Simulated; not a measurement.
# SrCoO, space group P6_3/mmc: an SCF with error handling

Program: the program's Python interface.

`srcoo.py`
```python
'''Stop the SCF of SrCoO from a callback once the residual is small.'''

import dft

TOLERANCE = 1e-08
FILLING = 'fermi_dirac'
FUNCTIONAL = 'r2scan'
ECUT = 550


def main() -> None:
    xtal = (
        dft.Lattice.of((8.636632, 0.0, 0.0), (-4.318316, 7.479542, 0.0), (0.0, 0.0, 7.015163))
        .atom('Sr', (2 / 3, 1 / 3, 0.75))
        .atom('Sr', (1 / 3, 2 / 3, 0.25))
        .atom('Co', (0.0, 0.0, 0.0))
        .atom('Co', (0.0, 0.0, 0.5))
        .atom('O', (0.0, 0.0, 0.75))
        .atom('O', (0.0, 0.0, 0.25))
        .moments(Co=1.8)
    )

    model = (
        xtal.calculation()
        .kpoints(4, shift=0.5)  # symmetry reduces this mesh to its irreducible points
        .scf(tolerance=TOLERANCE)
        .spin('collinear')
        .occupations(FILLING, width=20 * dft.meV)
        .pseudopotentials('paw')
        .functional(FUNCTIONAL)
        .basis(ECUT, xc_grid=3)  # a bare number is in eV
    )

    token = dft.CancelToken()


    def watch(event):
        if event['event'] == 'scf_iter':
            row = event['data']
            print(f'iteration {row["iter"]:2d}  Harris-Foulkes {row["harris_foulkes_ev"]:.5f} eV  residual {row["dr2_ev"]:.2e} eV')
            if row['dr2_ev'] < 1e-3:
                token.cancel()


    try:
        model.session().plan().execute(on_event=watch, cancel=token)
        print('finished before the stop was seen')
    except dft.CancelledError:
        print('stopped by the token')


if __name__ == '__main__':
    main()
```

`python srcoo.py` gives:
```text
DeckWarning: crystal.symmetry: narrowed to the stabiliser of the k-point mesh — unitary ops 24 → 8; excluded 16 operations that carry a point of the 4×4×4 mesh (shift [0.5, 0.5, 0.5]) off the mesh (the run samples exactly the mesh kpoints.mp_grid names, as under crystal.symmetry.detect: false, and its converged state has the mesh's symmetry, not the crystal's; ε∞, the Born charges and the force constants of a linear response (`dielectric:` by the response, `phonons.method: dfpt`) are averaged [...]
iteration  1  Harris-Foulkes -18508.08444 eV  residual 7.13e+01 eV
iteration  2  Harris-Foulkes -18500.44183 eV  residual 4.23e+00 eV
iteration  3  Harris-Foulkes -18500.91243 eV  residual 9.25e-01 eV
iteration  4  Harris-Foulkes -18502.40714 eV  residual 3.89e-01 eV
iteration  5  Harris-Foulkes -18502.94872 eV  residual 1.60e-01 eV
iteration  6  Harris-Foulkes -18504.22378 eV  residual 4.15e-01 eV
iteration  7  Harris-Foulkes -18503.92556 eV  residual 1.17e+01 eV
iteration  8  Harris-Foulkes -18503.51933 eV  residual 1.09e+01 eV
iteration  9  Harris-Foulkes -18503.72951 eV  residual 1.40e-01 eV
iteration 10  Harris-Foulkes -18503.75074 eV  residual 3.94e-02 eV
iteration 11  Harris-Foulkes -18503.75643 eV  residual 2.01e-03 eV
iteration 12  Harris-Foulkes -18503.76021 eV  residual 5.46e-04 eV
stopped by the token
```
(Warnings from the package without file and line, shortened.)

Caveats:
- The settings weren't tested for convergence.
- The magnetic order follows from the starting moments and needn't be the lowest.
- The cell holds layers, chains or clusters in vacuum, no bulk phase.
- Without a Hubbard U or exact exchange, semilocal functionals often make such 3d compounds metallic or too weakly gapped.
- r2SCAN tends to overestimate the moments of itinerant magnets.
- This cell is a computed structure, which may not be the phase found in nature.
- Finished in 100 s on 1 thread of Arm Neoverse V1, on a shared host, peak memory 1.6 GiB.

(Lines on the test bed's own set-up are left out of the output.)
